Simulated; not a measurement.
# HfMoC2: equation of state with LDA+D4

HfMoC2:

```
CELL_PARAMETERS angstrom
3.19142 0.00000 0.00000
0.00000 3.19142 0.00000
0.00000 0.00000 4.48516
ATOMIC_POSITIONS crystal
Hf 0.00000 0.00000 0.00000
Mo 0.50000 0.50000 0.50000
C 0.50000 0.50000 0.00000
C 0.00000 0.00000 0.50000
```

The cell comes from a database or a generator and needn't be the stable form of this composition.

```yaml
Program: an electronic-structure code
Task: equation of state
Functional: LDA
Dispersion: D4
Potentials_or_basis: all-electron LAPW, scalar-relativistic
Basis_error_allowed: 0.002 eV/atom
k_mesh: 8 × 8 × 6
Occupations: fermi-dirac, width 0.05 eV
Spin: no spin polarisation
```

```json
{
 "Equilibrium volume": "10.66 Å³/atom (rough: see the caveat)",
 "Bulk modulus at fixed shape and positions": "325 GPa (rough)"
}
```

Energy against volume, from the lowest point:
```csv
volume (Å³/atom),energy (meV/atom)
10.735,0.00
10.964,7.95
11.192,24.44
11.421,48.59
11.649,79.57
11.877,116.68
12.106,159.25
```

All runs of the series together: 3.3 min on 2 threads of Arm Neoverse V2 (shared host).

Caveat: the minimum lies near or beyond the end of the volumes run; the cell was scaled at fixed shape and fractional positions, which overstates the stiffness of a crystal with free parameters, most of all of layers and chains; the dispersion damping was fitted for another functional or another form of the correction. Spin-orbit coupling is left out, which matters for the levels of Hf.
